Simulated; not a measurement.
# Bi: one candidate of a structure search, part 2 of 2

The task: take a trial cell of Bi to zero force and stress.

DFT PBE, scalar-relativistic, plane waves, PAW. Earlier steps stand in the parts before.

**4. Final relaxation**

The end of the coarse run is made exact in the group found at a tolerance of 0.06 Å and reduced to its primitive cell.

input.yaml reads:

```yaml
crystal:
  lattice:
    - [-3.1249558245, 3.1249558245, 3.1249558245]
    - [3.1249558245, -3.1249558245, 3.1249558245]
    - [3.1249558245, 3.1249558245, -3.1249558245]
  atoms:
    - { symbol: Bi, position: [0.5, 0.0, 0.5] }
    - { symbol: Bi, position: [0.5, 0.5, 0.0] }
    - { symbol: Bi, position: [0.0, 0.5, 0.5] }
basis:
  ecutwfc: 420
kpoints:
  mp_grid: { grid: [10, 10, 10] }
hamiltonian:
  xc: pbe
scf:
  occupations: { method: gaussian, width: 0.1 }
output:
  forces: true
  stress: true
  eigenvalues: true
relax:
  adjacent_minimum: "off"
  f_tol: 0.01
  max_steps: 80
  cell: { stress_tol: 0.05 }
```

Run with:

```bash
$ dft run input.yaml --threads 1 --pin off --max-ram 2560MiB --backend cpu --events-out ev --progress --plain --runs-dir out
```

The program printed:

```text
Warning: RAYON_NUM_THREADS=1 ignored (pool sized by the plan → 1); use --threads N
Engine: dft, x86_64-unknown-linux-gnu
Pseudopotentials: kind: paw
Pseudopotential: Bi, paw, valence charge 15, recommended cutoff 420 eV (normal), Bi.paw
Functional definition: PBE
  parameter kappa = 0.804
  parameter beta = 0.06672455060314922
  exchange = pbe_x(kappa = kappa, mu = beta*pi^2/3)
  correlation = pbe_c(beta = beta)
Crystal: 3 atoms, lattice volume = 122.065 Å³
Basis set: ecut = 420 eV, 2347 PW (Γ), exchange–correlation on 80×80×80 points (8 copies of the dense FFT grid, shifted against one another)
Bands: 27, of which v1, the nominal top of the filled ones, is band 23 counted from 1 (22 counted from 0)
Symmetry: 48 space group operations
Space group: Im-3m (ITA 229), of the structure as read, at distance tolerance 5.0e-5 Å
k-points: 47 of 1000
Non-local potential: Bi, projectors of the file, l = 0: 2, l = 1: 2, l = 2: 2, l = 3: 2
PAW form: soft (Blöchl's): semilocal exchange-correlation on the pseudo side does not see the compensation charge
PAW one-centre angular grid: Bi, 590 points (default); XC on 64 Gauss nodes
Initial density: superposition of atomic densities (neutral atoms: chi_scale 0, normalization atom), corrected by the library's trained network
Initial wavefunctions: pseudopotential atomic-orbital guess
Functional: x = pbe(κ = 0.804, μ = 0.2195149727645171), c = pbe(β = 0.06672455060314922)
SCF iter   1: F=—  HF=-37188.071734 eV  |F-HF|=—  |Δ(HF+E_count)|=         —  Δρ=1.35e-3  dr2=3.01e-3  ethr=1.77e-3  ⟨swp⟩=6.0  Hψ=5646  notcnv=0
preconditioner: auto → LDOS  [metal: Δε(μ)=0.029 eV  Ē_g=7.769 eV  σ=0.100 eV  W_gap=0.16  n_scr=18 (ndim 8)  ℏωp=13.0 eV  f_vac=0.030  D(μ)=3.87/eV (n_scr^D=18)  β→1.0]
SCF iter   2: F=—  HF=-37188.072906 eV  |F-HF|=—  |Δ(HF+E_count)|=   1.17e-3  Δρ=4.70e-4  dr2=2.07e-4  ethr=6.69e-6  ⟨swp⟩=2.1  Hψ=2717  notcnv=0  defer=1
SCF iter   3: F=—  HF=-37188.072972 eV  |F-HF|=—  |Δ(HF+E_count)|=   6.60e-5  Δρ=1.45e-4  dr2=4.09e-5  ethr=4.60e-7  ⟨swp⟩=2.0  Hψ=2326  notcnv=0  defer=1
SCF iter   4: F=—  HF=-37188.072975 eV  |F-HF|=—  |Δ(HF+E_count)|=   2.40e-6  Δρ=5.49e-5  dr2=6.08e-6  ethr=9.08e-8  ⟨swp⟩=2.0  Hψ=2323  notcnv=0  defer=1
SCF iter   5: F=—  HF=-37188.072975 eV  |F-HF|=—  |Δ(HF+E_count)|=   7.41e-8  Δρ=1.10e-5  dr2=3.04e-7  ethr=1.35e-8  ⟨swp⟩=3.0  Hψ=2388  notcnv=0  defer=1
SCF iter   6: F=-37188.072975 eV  HF=-37188.072975 eV  |F-HF|=4.05e-9  |Δ(HF+E_count)|=   2.20e-7  Δρ=1.72e-6  dr2=5.98e-9  ethr=2.22e-10  ⟨swp⟩=7.3  Hψ=5483  notcnv=0
SCF 1 converged in 6 iterations: F = -37188.072975 eV  dr2 = 5.98e-9
relax step   1: F+E_penalty+E_count = -37188.07297475 eV  Δ(F+E_penalty+E_count) = +0.000e0 eV  max|allowed force component| = 5.518e-29 eV/Å  Δτ_max = 0.0000 Å  P = +0.270 GPa  Ω = 122.065 Å³  (6 SCF iters, dr2 threshold 1.00e-7 eV, accepted)
Crystal: 3 atoms, lattice volume = 123.316 Å³
Initial density: handed on by an earlier stage of this run
Initial wavefunctions: those handed on with the density
iter 1 solved again at ethr=1.21e-7 eV; its pass at ethr=3.10e-3 eV (dr2=5.43e-5 eV) is discarded
SCF iter   1: F=—  HF=-37188.073496 eV  |F-HF|=—  |Δ(HF+E_count)|=         —  Δρ=8.84e-5  dr2=1.09e-5  ethr=1.21e-7  ⟨swp⟩=3.1  Hψ=7790  notcnv=0
preconditioner: auto → LDOS  [metal: Δε(μ)=0.011 eV  Ē_g=7.728 eV  σ=0.100 eV  W_gap=0.06  n_scr=18 (ndim 8)  ℏωp=13.0 eV  f_vac=0.029  D(μ)=3.94/eV (n_scr^D=18)  β→1.0]
SCF iter   2: F=—  HF=-37188.073496 eV  |F-HF|=—  |Δ(HF+E_count)|=   7.08e-7  Δρ=2.87e-5  dr2=1.17e-6  ethr=2.43e-8  ⟨swp⟩=2.5  Hψ=2051  notcnv=0
SCF iter   3: F=—  HF=-37188.073497 eV  |F-HF|=—  |Δ(HF+E_count)|=   2.45e-7  Δρ=1.50e-5  dr2=2.13e-7  ethr=4.04e-10  ⟨swp⟩=7.1  Hψ=6323  notcnv=0
SCF iter   4: F=-37188.073497 eV  HF=-37188.073497 eV  |F-HF|=2.04e-8  |Δ(HF+E_count)|=   1.91e-8  Δρ=4.28e-6  dr2=3.23e-8  ethr=4.04e-10  ⟨swp⟩=4.3  Hψ=4645  notcnv=0
SCF 2 converged in 4 iterations: F = -37188.073497 eV  dr2 = 3.23e-8
relax step   2: F+E_penalty+E_count = -37188.07349657 eV  Δ(F+E_penalty+E_count) = -5.218e-4 eV  max|allowed force component| = 3.029e-28 eV/Å  Δτ_max = 0.0000 Å  P = -0.082 GPa  Ω = 123.316 Å³  energy of the carried Pulay correction = -1.976e-4 eV  (4 SCF iters, dr2 threshold 1.82e-7 eV, accepted)
Crystal: 3 atoms, lattice volume = 123.022 Å³
iter 1 solved again at ethr=7.52e-9 eV; its pass at ethr=3.10e-3 eV (dr2=3.38e-6 eV) is discarded
SCF iter   1: F=—  HF=-37188.073617 eV  |F-HF|=—  |Δ(HF+E_count)|=         —  Δρ=2.20e-5  dr2=5.63e-7  ethr=7.52e-9  ⟨swp⟩=3.0  Hψ=7681  notcnv=0
preconditioner: auto → LDOS  [metal: Δε(μ)=0.014 eV  Ē_g=7.738 eV  σ=0.100 eV  W_gap=0.08  n_scr=18 (ndim 8)  ℏωp=13.0 eV  f_vac=0.029  D(μ)=3.93/eV (n_scr^D=18)  β→1.0]
SCF iter   2: F=—  HF=-37188.073619 eV  |F-HF|=—  |Δ(HF+E_count)|=   1.70e-6  Δρ=8.20e-6  dr2=7.81e-8  ethr=1.25e-9  ⟨swp⟩=2.0  Hψ=2305  notcnv=0
SCF iter   3: F=-37188.073619 eV  HF=-37188.073619 eV  |F-HF|=6.25e-9  |Δ(HF+E_count)|=   4.98e-9  Δρ=3.96e-6  dr2=1.47e-8  ethr=3.73e-11  ⟨swp⟩=7.0  Hψ=5957  notcnv=0
SCF 3 converged in 3 iterations: F = -37188.073619 eV  dr2 = 1.47e-8
relax step   3: F+E_penalty+E_count = -37188.07361916 eV  Δ(F+E_penalty+E_count) = -1.226e-4 eV  max|allowed force component| = 6.041e-29 eV/Å  Δτ_max = 0.0000 Å  P = -0.001 GPa  Ω = 123.022 Å³  energy of the carried Pulay correction = -1.514e-4 eV  (3 SCF iters, dr2 threshold 1.68e-8 eV, accepted)
Initial wavefunctions: pseudopotential atomic-orbital guess (no wavefunctions were taken with the density)
iter 1 solved again at ethr=3.41e-8 eV; its pass at ethr=3.10e-3 eV (dr2=1.53e-5 eV) is discarded
SCF iter   1: F=—  HF=-37188.073744 eV  |F-HF|=—  |Δ(HF+E_count)|=         —  Δρ=2.73e-5  dr2=6.37e-8  ethr=3.41e-8  ⟨swp⟩=4.0  Hψ=9792  notcnv=0
SCF iter   2: F=—  HF=-37188.073772 eV  |F-HF|=—  |Δ(HF+E_count)|=   2.78e-5  Δρ=4.44e-6  dr2=2.01e-8  ethr=1.41e-10  ⟨swp⟩=2.1  Hψ=2345  notcnv=0
SCF iter   3: F=—  HF=-37188.073771 eV  |F-HF|=—  |Δ(HF+E_count)|=   4.43e-8  Δρ=1.33e-6  dr2=6.82e-10  ethr=4.46e-11  ⟨swp⟩=2.0  Hψ=2330  notcnv=0
SCF iter   4: F=—  HF=-37188.073771 eV  |F-HF|=—  |Δ(HF+E_count)|=   3.45e-8  Δρ=2.05e-7  dr2=7.71e-11  ethr=1.52e-12  ⟨swp⟩=2.0  Hψ=2334  notcnv=0
SCF iter   5: F=-37188.073771 eV  HF=-37188.073771 eV  |F-HF|=0.00e0  |Δ(HF+E_count)|=  1.09e-10  Δρ=2.69e-8  dr2=1.08e-12  ethr=1.00e-12  ⟨swp⟩=7.7  Hψ=6894  notcnv=0
SCF 4 converged in 5 iterations: F = -37188.073771 eV  dr2 = 1.08e-12
relax step   4: F+E_penalty+E_count = -37188.07377150 eV  Δ(F+E_penalty+E_count) = -1.523e-4 eV  max|allowed force component| = 4.983e-29 eV/Å  Δτ_max = 0.0000 Å  P = -0.002 GPa  Ω = 123.022 Å³  stress off target by 1.78e-3 GPa  SCF on the basis re-selected at this cell (its energy is not comparable with the rows above)  (5 SCF iters)
basis re-selected at this cell: Δ(F+E_penalty+E_count) = -1.523e-4 eV, ΔP = -0.001 GPa vs the last step (what re-selecting the basis moved, of the pressure what is left beyond the Pulay correction that the steps carried, after the strain that the cell walked since its last selection, with what the two solves' SCF thresholds leave and, on support functions, any second-order correction that the steps lacked; it is no measure of the basis error at this ecutwfc). This SCF's stress stands 1.78e-3 GPa from its target on what of the cell is left free (relax.cell.stress_tol is 5.00e-2 GPa) and its largest allowed force component is 4.98e-29 eV/Å (relax.f_tol is 1.00e-2 eV/Å): within both
SCF converged after 5 iterations
Free energy (F): -37188.073771 eV
Harris-Foulkes:  -37188.073771 eV  (|F-HF|=0.00e0)
Internal energy: -37188.054146 eV  (E = F + TS)
E sigma→0 (E₀):  -37188.063959 eV
Entropy (-TS):   -0.019626 eV (-6.542 meV/atom)
Fermi energy:    7.643320 eV
--- Per-component energies (eV) ---
  E_band       = -420.089748
  E_kinetic    = 904.649387
  E_local      = -5195.572951  (includes V_loc(G=0)·N_el)
  E_nonlocal   = 1678.908614
  E_hartree    = 1740.009531
  E_xc         = -451.558468
  E_vxc        = -429.663801  (∫ρ·V_xc dr)
  E_paw        = -31989.632262  (= ΣΔE_a)
  E_vpaw       = -858.428713  (= ΣTr[D̂ρ^β])
  E_aug_tail   = -0.001313  (compensation charges beyond the density's cutoff)
  E_ewald      = -3874.856685
  E_smearing   = -0.019626  (= −TS)
  E_closure    = 0.000000  (closes the sum)
  Σ components = -37188.073771   (vs F -37188.073771, Δ=0.00e0)
--- Forces (eV/Å), atoms counted from 1 ---
  atom   1  Bi     0.00000000    -0.00000000    -0.00000000
  atom   2  Bi     0.00000000     0.00000000    -0.00000000
  atom   3  Bi     0.00000000    -0.00000000     0.00000000
  max |Σ_I F_I| component: 1.75e-28 eV/Å
--- Stress (GPa, compression-positive) ---
       -0.001782      -0.000000       0.000000
       -0.000000      -0.001782       0.000000
       -0.000000      -0.000000      -0.001782
  P = ⅓ Tr σ = -0.0018 GPa (-0.018 kbar)
--- Band table (eV; the first three rows and the last of 47) ---
  k-point 0: bands = ["-15.4183", "-15.4183", "-15.2400", "-15.2400", "-15.2400", "-15.2187", "-15.1011", "-15.1011", "-15.1011", "-15.0460", "-15.0460", "-15.0460", "-14.9972", "-14.9972", "-14.8823", "-5.0597", "-1.3424", "-1.3424", "4.4178", "4.4178", "4.4178", "7.4147", "7.4147", "7.4147", "11.2019", "11.3873", "11.3873"]
  k-point 1: bands = ["-15.4149", "-15.4067", "-15.2375", "-15.2372", "-15.2351", "-15.2152", "-15.1019", "-15.1019", "-15.1018", "-15.0503", "-15.0480", "-15.0479", "-15.0035", "-14.9998", "-14.8929", "-5.0034", "-1.4962", "-1.3875", "4.3833", "4.5876", "4.6159", "7.1769", "7.3481", "7.4986", "11.3354", "11.5575", "11.5708"]
  k-point 2: bands = ["-15.4059", "-15.3727", "-15.2303", "-15.2292", "-15.2208", "-15.2039", "-15.1043", "-15.1042", "-15.1040", "-15.0627", "-15.0533", "-15.0528", "-15.0216", "-15.0105", "-14.9204", "-4.8372", "-1.8944", "-1.4988", "4.2963", "5.0639", "5.1370", "6.7131", "7.1908", "7.7326", "11.2014", "11.6569", "12.0493"]
  k-point 46: bands = ["-15.4789", "-15.2803", "-15.2803", "-15.2299", "-15.2299", "-15.2299", "-15.1140", "-15.1140", "-15.1140", "-15.0406", "-15.0406", "-15.0406", "-15.0306", "-14.9356", "-14.9356", "-3.6431", "-3.6431", "-0.5266", "3.3143", "3.3143", "3.3143", "8.4360", "8.4360", "8.4360", "11.7400", "13.6869", "13.6869"]
--- Relaxed structure (3 steps of the walk, 3 accepted, 1 SCFs on fresh bases) ---
  F+E_penalty+E_count = -37188.07377150 eV   max|allowed force component| = 4.983e-29 eV/Å   (the final SCF, on the basis selected at the relaxed cell)
  cell:  # Å, volume = 123.0223 Å³
    - [-3.133102723241559, 3.133102723241559, 3.133102723241559]
    - [3.133102723241559, -3.133102723241559, 3.133102723241559]
    - [3.133102723241559, 3.133102723241559, -3.133102723241559]
  atoms:
    - { symbol: Bi, position: [0.5, -5.72792717236006e-35, 0.5] }
    - { symbol: Bi, position: [0.5, 0.5, 1.3716124654125963e-35] }
    - { symbol: Bi, position: [9.680974205688037e-35, 0.5, 0.5] }
```

Run time: 22 s. Hardware: 1 thread of Intel Xeon Platinum 8375C at 2.90GHz (Ice Lake), shared host; peak memory 0.47 GiB.

The steps of the relaxation:

```
step  energy from step 1 (eV/cell)  largest force component (eV/Å)  pressure (GPa)  volume (Å³)
   1                        0.0000                          0.0000            0.27       122.07
   2                       -0.0005                          0.0000           -0.08       123.32
   3                       -0.0006                          0.0000            0.00       123.02
   4                       -0.0008                          0.0000            0.00       123.02
```

Step 1 is the start. Step 4 repeats the geometry before it on a plane-wave basis chosen anew for that cell, so its energy need not be comparable with the rows above.

Lengths and angles in the start's conventional setting:

|  | before | after | change |
| --- | --- | --- | --- |
| a (Å) | 6.250 | 6.266 | +0.3 % |
| b (Å) | 6.250 | 6.266 | +0.3 % |
| c (Å) | 6.250 | 6.266 | +0.3 % |
| volume (Å³/atom) | 40.69 | 41.01 | +0.8 % |
| shortest distance (Å) | 3.125 | 3.133 | +0.3 % |
| space group (0.01 Å) | Im-3m | Im-3m | same |

Forces and stress were held to the start's 48 operations: a distortion of lower symmetry was not tested.

**5. Summary of results**

The summary covers parts 1 to 2. Changes of volume or cell count from the first structure of part 1.

```
                              quantity                                                                      value
symmetry at the end (tolerance 0.05 Å)                                                space group Im-3m (No. 229)
                     conventional cell  a = 6.266 Å, b = 6.266 Å, c = 6.266 Å, α = 90.00°, β = 90.00°, γ = 90.00°
                                volume                                                              41.01 Å³/atom
        energy over the standard state                                                              +0.53 eV/atom
                       gap on the mesh                                                               none (metal)
```

**Reading.** The space group Im-3m (No. 229) is kept, and the volume per atom grows by 18.6 % from the first guess. It lies above the element's standard state, so it is metastable at best. No finished test with a distortion of lower symmetry is shown, so the end may be a saddle point. Spin-orbit coupling is left out for Bi.
